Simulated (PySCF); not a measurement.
# SrO⁻: changing the method

What do other methods print for SrO⁻?

The runs use PySCF 2.14.0; each script names its method and basis.

7 further runs of the same task are left out: 1 for a known fault of the program, 6 that didn't finish.

## (1) The system as given

SrO⁻: 2 atoms, charge -1, spin multiplicity 2.

Bond lengths: Sr1–O2 2.241 Å.

## (2) Base script

File input.py:

```python
from pyscf import gto, dft
from pyscf.geomopt.geometric_solver import optimize

mol = gto.M(
    atom='Sr 0 0 0; O 0 0 2.241',
    basis='crenbl',
    ecp={'Sr': 'crenbl', 'O': 'crenbl'},
    charge=-1,
    spin=1,
    verbose=4,
)
mf = dft.UKS(mol, xc='wb97')
mf = mf.newton()
mf.kernel()
g = mf.nuc_grad_method()
g.grid_response = True
mol_eq = optimize(g.as_scanner(), maxsteps=30)
print('optimised geometry (angstrom)')
print(mol_eq.tostring('raw'))
print('orbital energies (hartree):', [e[max(0, n-3):n+3].round(4) for e, n in zip(mf.mo_energy, mol.nelec)])
```

Command:

```console
> OMP_NUM_THREADS=1 python input.py
```

Log:

```text
PySCF version 2.14.0

[INPUT] verbose = 4
[INPUT] num. atoms = 2
[INPUT] num. electrons = 17
[INPUT] charge = -1
[INPUT] spin (= nelec alpha-beta = 2S) = 1
[INPUT] symmetry False subgroup None
[INPUT] Mole.unit = angstrom
[INPUT] Symbol           X                Y                Z      unit          X                Y                Z       unit  Magmom
[INPUT]  1 Sr     0.000000000000   0.000000000000   0.000000000000 AA    0.000000000000   0.000000000000   0.000000000000 Bohr   0.0
[INPUT]  2 O      0.000000000000   0.000000000000   2.241000000000 AA    0.000000000000   0.000000000000   4.234876245150 Bohr   0.0

nuclear repulsion = 14.1680645493976
number of shells = 18
number of NR pGTOs = 36
number of NR cGTOs = 36
basis = crenbl
ecp = {'Sr': 'crenbl', 'O': 'crenbl'}

******** <class 'pyscf.soscf.newton_ah.SecondOrderUKS'> ********
method = SecondOrderUKS
initial guess = minao
damping factor = 0
level_shift factor = 0
DIIS = <class 'pyscf.scf.diis.CDIIS'>
diis_start_cycle = 1
diis_space = 8
diis_damp = 0
SCF conv_tol = 1e-09
SCF conv_tol_grad = None
SCF max_cycles = 50
direct_scf = True
direct_scf_tol = 1e-13
number electrons alpha = 9  beta = 8
XC library pyscf.dft.libxc version 7.0.0
    S. Lehtola, C. Steigemann, M. J.T. Oliveira, and M. A.L. Marques.,  SoftwareX 7, 1–5 (2018)
XC functionals = wb97
    J.-D. Chai and M. Head-Gordon.,  J. Chem. Phys. 128, 084106 (2008)
radial grids:
    Treutler-Ahlrichs [JCP 102, 346 (1995); DOI:10.1063/1.469408] (M4) radial grids

becke partition: Becke, JCP 88, 2547 (1988); DOI:10.1063/1.454033
pruning grids: <function nwchem_prune>
grids dens level: 3
symmetrized grids: False
atomic radii adjust function: <function treutler_atomic_radii_adjust>
small_rho_cutoff = 0
******** <class 'pyscf.dft.uks.UKS'> Newton solver flags ********
SCF tol = 1e-09
conv_tol_grad = None
max. SCF cycles = 50
direct_scf = True
direct_scf_tol = 1e-13
max_cycle_inner = 12
max_stepsize = 0.05
ah_start_tol = 1e+09
ah_level_shift = 0
ah_conv_tol = 1e-12
ah_lindep = 1e-14
ah_start_cycle = 1
ah_max_cycle = 40
ah_grad_trust_region = 2.5
kf_interval = 4
kf_trust_region = 5
canonicalization = True
Set conv_tol_grad to 3.16228e-05
tot grids = 35992
[... the frontier-level lines of each cycle are left out ...]

Initial guess E= -45.9536774606595  |g|= 1.08231
macro= 0  E= -46.4398837163186  delta_E= -0.486206  |g|= 0.890101  2 KF 14 JK
macro= 1  E= -46.4834127625348  delta_E= -0.043529  |g|= 0.216491  3 KF 18 JK
macro= 2  E= -46.5156514813351  delta_E= -0.0322387  |g|= 0.212537  2 KF 6 JK
macro= 3  E= -46.5584489977487  delta_E= -0.0427975  |g|= 0.0945156  3 KF 19 JK
macro= 4  E= -46.5670845935061  delta_E= -0.0086356  |g|= 0.0277491  3 KF 15 JK
macro= 5  E= -46.5688933523268  delta_E= -0.00180876  |g|= 0.00743742  3 KF 9 JK
macro= 6  E= -46.5689401985421  delta_E= -4.68462e-05  |g|= 0.000434127  2 KF 9 JK
macro= 7  E= -46.5689401985424  delta_E= -2.20268e-13  |g|= 1.06986e-05  1 KF 2 JK
Canonicalize SCF orbitals
macro X = 8  E=-46.5689401985424  |g|= 1.06986e-05  total 20 KF 101 JK
converged SCF energy = -46.5689401985424  <S^2> = 0.75439527  2S+1 = 2.0043905
Create scanner for <class 'pyscf.grad.uks.Gradients'>
Create scanner for <class 'pyscf.soscf.newton_ah.SecondOrderUKS'>
input.py

Current date and time:

#|     Arguments passed to driver run_optimizer():      |#
logIni                    <dir>
maxiter                   30
----------------------------------------------------------
Custom engine selected.
Bonds will be generated from interatomic distances less than 1.20 times sum of covalent radii
6 internal coordinates being used (instead of 6 Cartesians)
Internal coordinate system (atoms numbered from 1):
Distance 1-2
Translation-X 1-2
Translation-Y 1-2
Translation-Z 1-2
Rotation-A 1-2
Rotation-B 1-2
Rotation-C 1-2
> ===== Optimization Info: ====
> Job type: Energy minimization
> Maximum number of optimization cycles: 30
> Initial / maximum trust radius (Angstrom): 0.100 / 0.300
> Convergence Criteria:
> Will converge when all 5 criteria are reached:
>  |Delta-E| < 1.00e-06
>  RMS-Grad  < 3.00e-04
>  Max-Grad  < 4.50e-04
>  RMS-Disp  < 1.20e-03
>  Max-Disp  < 1.80e-03
> === End Optimization Info ===

Geometry optimization cycle 1
Cartesian coordinates (Angstrom)
 Atom        New coordinates             dX        dY        dZ
  Sr   0.000000   0.000000   0.000000    0.000000  0.000000  0.000000
   O   0.000000   0.000000   2.241000    0.000000  0.000000  0.000000

WARN: Mole.unit (angstrom) is changed to Bohr

New geometry
   1 Sr     0.000000000000   0.000000000000   0.000000000000 AA    0.000000000000   0.000000000000   0.000000000000 Bohr
   2 O      0.000000000000   0.000000000000   2.241000000000 AA    0.000000000000   0.000000000000   4.234876245150 Bohr

******** <class 'pyscf.scf.hf.SecondOrderUKS_Scanner'> ********
method = SecondOrderUKS_Scanner
initial guess = minao
damping factor = 0
level_shift factor = 0
DIIS = <class 'pyscf.scf.diis.CDIIS'>
diis_start_cycle = 1
diis_space = 8
diis_damp = 0
SCF conv_tol = 1e-09
SCF conv_tol_grad = None
SCF max_cycles = 50
direct_scf = True
direct_scf_tol = 1e-13
number electrons alpha = 9  beta = 8
XC library pyscf.dft.libxc version 7.0.0
    S. Lehtola, C. Steigemann, M. J.T. Oliveira, and M. A.L. Marques.,  SoftwareX 7, 1–5 (2018)
XC functionals = wb97
    J.-D. Chai and M. Head-Gordon.,  J. Chem. Phys. 128, 084106 (2008)
radial grids:
    Treutler-Ahlrichs [JCP 102, 346 (1995); DOI:10.1063/1.469408] (M4) radial grids

becke partition: Becke, JCP 88, 2547 (1988); DOI:10.1063/1.454033
pruning grids: <function nwchem_prune>
grids dens level: 3
symmetrized grids: False
atomic radii adjust function: <function treutler_atomic_radii_adjust>
small_rho_cutoff = 0
******** <class 'pyscf.dft.uks.UKS'> Newton solver flags ********
SCF tol = 1e-09
conv_tol_grad = None
max. SCF cycles = 50
direct_scf = True
direct_scf_tol = 1e-13
max_cycle_inner = 12
max_stepsize = 0.05
ah_start_tol = 1e+09
ah_level_shift = 0
ah_conv_tol = 1e-12
ah_lindep = 1e-14
ah_start_cycle = 1
ah_max_cycle = 40
ah_grad_trust_region = 2.5
kf_interval = 4
kf_trust_region = 5
canonicalization = True
Set conv_tol_grad to 3.16228e-05
tot grids = 35992
Initial guess E= -46.5689401986524  |g|= 6.53773e-06
macro= 0  E= -46.5689401986639  delta_E= -1.15534e-11  |g|= 6.53773e-06  1 KF 2 JK
Canonicalize SCF orbitals
macro X = 1  E=-46.5689401986639  |g|= 6.53773e-06  total 2 KF 4 JK
converged SCF energy = -46.5689401986639  <S^2> = 0.75439552  2S+1 = 2.0043907

******** <class 'pyscf.grad.rhf.Gradients_Scanner'> for <class 'pyscf.scf.hf.SecondOrderUKS_Scanner'> ********
unit = Eh/Bohr
grid_response = True
--------------- SecondOrderUKS_Scanner gradients ---------------
         x                y                z
0 Sr     0.0000000000    -0.0000000000     0.0202145976
1 O    -0.0000000000     0.0000000000    -0.0202145976
----------------------------------------------
cycle 1: E = -46.5689401987  dE = -46.5689  norm(grad) = 0.0285878
Step    0 : Gradient = 2.021e-02/2.021e-02 (rms/max) Energy = -46.5689401987
Hessian Eigenvalues: 5.00000e-02 5.00000e-02 5.00000e-02 ... 5.00000e-02 5.00000e-02 8.68479e-02

Geometry optimization cycle 2
Cartesian coordinates (Angstrom)
 Atom        New coordinates             dX        dY        dZ
  Sr  -0.000000   0.000000  -0.061585   -0.000000  0.000000 -0.061585
   O   0.000000  -0.000000   2.302585    0.000000 -0.000000  0.061585
New geometry
   1 Sr    -0.000000000000   0.000000000000  -0.061585304525 AA   -0.000000000000   0.000000000000  -0.116379358851 Bohr
   2 O      0.000000000000  -0.000000000000   2.302585304525 AA    0.000000000000  -0.000000000000   4.351255604001 Bohr

******** <class 'pyscf.scf.hf.SecondOrderUKS_Scanner'> ********
method = SecondOrderUKS_Scanner
initial guess = minao
damping factor = 0
level_shift factor = 0
DIIS = <class 'pyscf.scf.diis.CDIIS'>
diis_start_cycle = 1
diis_space = 8
diis_damp = 0
SCF conv_tol = 1e-09
SCF conv_tol_grad = None
SCF max_cycles = 50
direct_scf = True
direct_scf_tol = 1e-13
number electrons alpha = 9  beta = 8
XC library pyscf.dft.libxc version 7.0.0
    S. Lehtola, C. Steigemann, M. J.T. Oliveira, and M. A.L. Marques.,  SoftwareX 7, 1–5 (2018)
XC functionals = wb97
    J.-D. Chai and M. Head-Gordon.,  J. Chem. Phys. 128, 084106 (2008)
radial grids:
    Treutler-Ahlrichs [JCP 102, 346 (1995); DOI:10.1063/1.469408] (M4) radial grids

becke partition: Becke, JCP 88, 2547 (1988); DOI:10.1063/1.454033
pruning grids: <function nwchem_prune>
grids dens level: 3
symmetrized grids: False
atomic radii adjust function: <function treutler_atomic_radii_adjust>
small_rho_cutoff = 0
******** <class 'pyscf.dft.uks.UKS'> Newton solver flags ********
SCF tol = 1e-09
conv_tol_grad = None
max. SCF cycles = 50
direct_scf = True
direct_scf_tol = 1e-13
max_cycle_inner = 12
max_stepsize = 0.05
ah_start_tol = 1e+09
ah_level_shift = 0
ah_conv_tol = 1e-12
ah_lindep = 1e-14
ah_start_cycle = 1
ah_max_cycle = 40
ah_grad_trust_region = 2.5
kf_interval = 4
kf_trust_region = 5
canonicalization = True
Set conv_tol_grad to 3.16228e-05
tot grids = 35992
Initial guess E= -46.5704836527395  |g|= 0.0237089
macro= 0  E= -46.5707438608741  delta_E= -0.000260208  |g|= 2.59161e-05  3 KF 10 JK
macro= 1  E= -46.5707438608741  delta_E= 2.84217e-14  |g|= 7.67173e-06  1 KF 2 JK
Canonicalize SCF orbitals
macro X = 2  E=-46.5707438608741  |g|= 7.67173e-06  total 5 KF 15 JK
converged SCF energy = -46.5707438608741  <S^2> = 0.75486203  2S+1 = 2.0048561

******** <class 'pyscf.grad.rhf.Gradients_Scanner'> for <class 'pyscf.scf.hf.SecondOrderUKS_Scanner'> ********
unit = Eh/Bohr
grid_response = True
--------------- SecondOrderUKS_Scanner gradients ---------------
         x                y                z
0 Sr    -0.0000000000     0.0000000000    -0.0025692919
1 O     0.0000000000    -0.0000000000     0.0025692919
----------------------------------------------
cycle 2: E = -46.5707438609  dE = -0.00180366  norm(grad) = 0.00363353
Step    1 : Displace = 6.159e-02/6.159e-02 (rms/max) Trust = 1.000e-01 (=) Grad = 2.569e-03/2.569e-03 (rms/max) E (change) = -46.5707438609 (-1.804e-03) Quality = 0.767
Hessian Eigenvalues: 5.00000e-02 5.00000e-02 5.00000e-02 ... 5.00000e-02 5.00000e-02 9.78863e-02

Geometry optimization cycle 3
Cartesian coordinates (Angstrom)
 Atom        New coordinates             dX        dY        dZ
  Sr   0.000000  -0.000000  -0.054640    0.000000 -0.000000  0.006945
   O  -0.000000   0.000000   2.295640   -0.000000  0.000000 -0.006945
New geometry
   1 Sr     0.000000000000  -0.000000000000  -0.054640457623 AA    0.000000000000  -0.000000000000  -0.103255500227 Bohr
   2 O     -0.000000000000   0.000000000000   2.295640457618 AA   -0.000000000000   0.000000000000   4.338131745370 Bohr

******** <class 'pyscf.scf.hf.SecondOrderUKS_Scanner'> ********
method = SecondOrderUKS_Scanner
initial guess = minao
damping factor = 0
level_shift factor = 0
DIIS = <class 'pyscf.scf.diis.CDIIS'>
diis_start_cycle = 1
diis_space = 8
diis_damp = 0
SCF conv_tol = 1e-09
SCF conv_tol_grad = None
SCF max_cycles = 50
direct_scf = True
direct_scf_tol = 1e-13
number electrons alpha = 9  beta = 8
XC library pyscf.dft.libxc version 7.0.0
    S. Lehtola, C. Steigemann, M. J.T. Oliveira, and M. A.L. Marques.,  SoftwareX 7, 1–5 (2018)
XC functionals = wb97
    J.-D. Chai and M. Head-Gordon.,  J. Chem. Phys. 128, 084106 (2008)
radial grids:
    Treutler-Ahlrichs [JCP 102, 346 (1995); DOI:10.1063/1.469408] (M4) radial grids

becke partition: Becke, JCP 88, 2547 (1988); DOI:10.1063/1.454033
pruning grids: <function nwchem_prune>
grids dens level: 3
symmetrized grids: False
atomic radii adjust function: <function treutler_atomic_radii_adjust>
small_rho_cutoff = 0
******** <class 'pyscf.dft.uks.UKS'> Newton solver flags ********
SCF tol = 1e-09
conv_tol_grad = None
max. SCF cycles = 50
direct_scf = True
direct_scf_tol = 1e-13
max_cycle_inner = 12
max_stepsize = 0.05
ah_start_tol = 1e+09
ah_level_shift = 0
ah_conv_tol = 1e-12
ah_lindep = 1e-14
ah_start_cycle = 1
ah_max_cycle = 40
ah_grad_trust_region = 2.5
kf_interval = 4
kf_trust_region = 5
canonicalization = True
Set conv_tol_grad to 3.16228e-05
tot grids = 35992
Initial guess E= -46.5707841996615  |g|= 0.00199474
macro= 0  E= -46.5707861152713  delta_E= -1.91561e-06  |g|= 6.87468e-05  2 KF 7 JK
macro= 1  E= -46.5707861152713  delta_E= -4.26326e-14  |g|= 7.68249e-06  1 KF 2 JK
Canonicalize SCF orbitals
macro X = 2  E=-46.5707861152713  |g|= 7.68249e-06  total 4 KF 12 JK
converged SCF energy = -46.5707861152713  <S^2> = 0.75480381  2S+1 = 2.0047981

******** <class 'pyscf.grad.rhf.Gradients_Scanner'> for <class 'pyscf.scf.hf.SecondOrderUKS_Scanner'> ********
unit = Eh/Bohr
grid_response = True
--------------- SecondOrderUKS_Scanner gradients ---------------
         x                y                z
0 Sr    -0.0000000000     0.0000000000    -0.0006413008
1 O     0.0000000000    -0.0000000000     0.0006413008
----------------------------------------------
cycle 3: E = -46.5707861153  dE = -4.22544e-05  norm(grad) = 0.000906936
Step    2 : Displace = 6.945e-03/6.945e-03 (rms/max) Trust = 1.414e-01 (+) Grad = 6.413e-04/6.413e-04 (rms/max) E (change) = -46.5707861153 (-4.225e-05) Quality = 1.253
Hessian Eigenvalues: 5.00000e-02 5.00000e-02 5.00000e-02 ... 5.00000e-02 5.00000e-02 7.34537e-02

Geometry optimization cycle 4
Cartesian coordinates (Angstrom)
 Atom        New coordinates             dX        dY        dZ
  Sr   0.000000  -0.000000  -0.052330    0.000000 -0.000000  0.002310
   O  -0.000000   0.000000   2.293330   -0.000000  0.000000 -0.002310
New geometry
   1 Sr     0.000000000000  -0.000000000000  -0.052330418008 AA    0.000000000000  -0.000000000000  -0.098890158019 Bohr
   2 O     -0.000000000000   0.000000000000   2.293330417999 AA   -0.000000000000   0.000000000000   4.333766403152 Bohr

******** <class 'pyscf.scf.hf.SecondOrderUKS_Scanner'> ********
method = SecondOrderUKS_Scanner
initial guess = minao
damping factor = 0
level_shift factor = 0
DIIS = <class 'pyscf.scf.diis.CDIIS'>
diis_start_cycle = 1
diis_space = 8
diis_damp = 0
SCF conv_tol = 1e-09
SCF conv_tol_grad = None
SCF max_cycles = 50
direct_scf = True
direct_scf_tol = 1e-13
number electrons alpha = 9  beta = 8
XC library pyscf.dft.libxc version 7.0.0
    S. Lehtola, C. Steigemann, M. J.T. Oliveira, and M. A.L. Marques.,  SoftwareX 7, 1–5 (2018)
XC functionals = wb97
    J.-D. Chai and M. Head-Gordon.,  J. Chem. Phys. 128, 084106 (2008)
radial grids:
    Treutler-Ahlrichs [JCP 102, 346 (1995); DOI:10.1063/1.469408] (M4) radial grids

becke partition: Becke, JCP 88, 2547 (1988); DOI:10.1063/1.454033
pruning grids: <function nwchem_prune>
grids dens level: 3
symmetrized grids: False
atomic radii adjust function: <function treutler_atomic_radii_adjust>
small_rho_cutoff = 0
******** <class 'pyscf.dft.uks.UKS'> Newton solver flags ********
SCF tol = 1e-09
conv_tol_grad = None
max. SCF cycles = 50
direct_scf = True
direct_scf_tol = 1e-13
max_cycle_inner = 12
max_stepsize = 0.05
ah_start_tol = 1e+09
ah_level_shift = 0
ah_conv_tol = 1e-12
ah_lindep = 1e-14
ah_start_cycle = 1
ah_max_cycle = 40
ah_grad_trust_region = 2.5
kf_interval = 4
kf_trust_region = 5
canonicalization = True
Set conv_tol_grad to 3.16228e-05
tot grids = 35992
Initial guess E= -46.5707887742024  |g|= 0.000690828
macro= 0  E= -46.5707890018872  delta_E= -2.27685e-07  |g|= 2.40938e-05  2 KF 6 JK
macro= 1  E= -46.5707890018872  delta_E= 0  |g|= 8.02548e-06  1 KF 2 JK
Canonicalize SCF orbitals
macro X = 2  E=-46.5707890018872  |g|= 8.02548e-06  total 4 KF 11 JK
converged SCF energy = -46.5707890018872  <S^2> = 0.7547853  2S+1 = 2.0047796

******** <class 'pyscf.grad.rhf.Gradients_Scanner'> for <class 'pyscf.scf.hf.SecondOrderUKS_Scanner'> ********
unit = Eh/Bohr
grid_response = True
--------------- SecondOrderUKS_Scanner gradients ---------------
         x                y                z
0 Sr    -0.0000000000     0.0000000000     0.0000218535
1 O     0.0000000000    -0.0000000000    -0.0000218535
----------------------------------------------
cycle 4: E = -46.5707890019  dE = -2.88662e-06  norm(grad) = 3.09056e-05
Step    3 : Displace = 2.310e-03/2.310e-03 (rms/max) Trust = 2.000e-01 (+) Grad = 2.185e-05/2.185e-05 (rms/max) E (change) = -46.5707890019 (-2.887e-06) Quality = 1.031
Hessian Eigenvalues: 5.00000e-02 5.00000e-02 5.00000e-02 ... 5.00000e-02 5.00000e-02 7.59567e-02

Geometry optimization cycle 5
Cartesian coordinates (Angstrom)
 Atom        New coordinates             dX        dY        dZ
  Sr   0.000000  -0.000000  -0.052407    0.000000 -0.000000 -0.000076
   O  -0.000000   0.000000   2.293407   -0.000000  0.000000  0.000076
New geometry
   1 Sr     0.000000000000  -0.000000000000  -0.052406542878 AA    0.000000000001  -0.000000000000  -0.099034013174 Bohr
   2 O     -0.000000000000   0.000000000000   2.293406542866 AA   -0.000000000001   0.000000000000   4.333910258302 Bohr

******** <class 'pyscf.scf.hf.SecondOrderUKS_Scanner'> ********
method = SecondOrderUKS_Scanner
initial guess = minao
damping factor = 0
level_shift factor = 0
DIIS = <class 'pyscf.scf.diis.CDIIS'>
diis_start_cycle = 1
diis_space = 8
diis_damp = 0
SCF conv_tol = 1e-09
SCF conv_tol_grad = None
SCF max_cycles = 50
direct_scf = True
direct_scf_tol = 1e-13
number electrons alpha = 9  beta = 8
XC library pyscf.dft.libxc version 7.0.0
    S. Lehtola, C. Steigemann, M. J.T. Oliveira, and M. A.L. Marques.,  SoftwareX 7, 1–5 (2018)
XC functionals = wb97
    J.-D. Chai and M. Head-Gordon.,  J. Chem. Phys. 128, 084106 (2008)
radial grids:
    Treutler-Ahlrichs [JCP 102, 346 (1995); DOI:10.1063/1.469408] (M4) radial grids

becke partition: Becke, JCP 88, 2547 (1988); DOI:10.1063/1.454033
pruning grids: <function nwchem_prune>
grids dens level: 3
symmetrized grids: False
atomic radii adjust function: <function treutler_atomic_radii_adjust>
small_rho_cutoff = 0
******** <class 'pyscf.dft.uks.UKS'> Newton solver flags ********
SCF tol = 1e-09
conv_tol_grad = None
max. SCF cycles = 50
direct_scf = True
direct_scf_tol = 1e-13
max_cycle_inner = 12
max_stepsize = 0.05
ah_start_tol = 1e+09
ah_level_shift = 0
ah_conv_tol = 1e-12
ah_lindep = 1e-14
ah_start_cycle = 1
ah_max_cycle = 40
ah_grad_trust_region = 2.5
kf_interval = 4
kf_trust_region = 5
canonicalization = True
Set conv_tol_grad to 3.16228e-05
tot grids = 35992
Initial guess E= -46.5707889977081  |g|= 2.26707e-05
macro= 0  E= -46.5707889979578  delta_E= -2.49749e-10  |g|= 2.26707e-05  1 KF 3 JK
Canonicalize SCF orbitals
macro X = 1  E=-46.5707889979578  |g|= 2.26707e-05  total 2 KF 5 JK
converged SCF energy = -46.5707889979578  <S^2> = 0.75478545  2S+1 = 2.0047797

******** <class 'pyscf.grad.rhf.Gradients_Scanner'> for <class 'pyscf.scf.hf.SecondOrderUKS_Scanner'> ********
unit = Eh/Bohr
grid_response = True
--------------- SecondOrderUKS_Scanner gradients ---------------
         x                y                z
0 Sr    -0.0000000000     0.0000000000    -0.0000004956
1 O     0.0000000000    -0.0000000000     0.0000004956
----------------------------------------------
cycle 5: E = -46.570788998  dE = 3.92933e-09  norm(grad) = 7.0083e-07
Step    4 : Displace = 7.612e-05/7.612e-05 (rms/max) Trust = 2.828e-01 (+) Grad = 4.956e-07/4.956e-07 (rms/max) E (change) = -46.5707889980 (+3.929e-09) Quality = -1.250
Hessian Eigenvalues: 5.00000e-02 5.00000e-02 5.00000e-02 ... 5.00000e-02 5.00000e-02 7.59567e-02
Converged! =D

    #| If this code has benefited your research, please support us by citing: |#
    #| Wang, L.-P.; Song, C.C. (2016) "Geometry optimization made simple with |#
    #| translation and rotation coordinates", J. Chem, Phys. 144, 214108.     |#
    #|                                     |#
optimised geometry (angstrom)
Sr          0.00000000       -0.00000000       -0.05240654
O          -0.00000000        0.00000000        2.29340654
orbital energies (hartree): [array([-0.1818, -0.1818, -0.0361,  0.1396,  0.1396,  0.1708]), array([-0.1537, -0.1537, -0.0413,  0.141 ,  0.141 ,  0.1747])]
```

Run time: 17 s. Hardware: 1 thread of Arm Neoverse V1, shared host; peak memory 0.28 GiB.

It gives: at the starting geometry E(SCF) = -46.568940 Eh, 8 macro-iterations, ⟨S²⟩ = 0.754, optimised bond 2.346 Å in 5 steps; the optimisation lowers the energy by 0.050 eV.

Relaxation path:

| step | energy from step 1 (hartree) |
| --- | --- |
| 1 | 0.000000 |
| 2 | -0.001804 |
| 3 | -0.001846 |
| 4 | -0.001849 |
| 5 | -0.001849 |

The bond:

| bond | before (Å) | after (Å) | change (Å) |
| --- | --- | --- | --- |
| Sr1–O2 | 2.241 | 2.346 | +0.105 |

(Continued in part 2 of 3.)
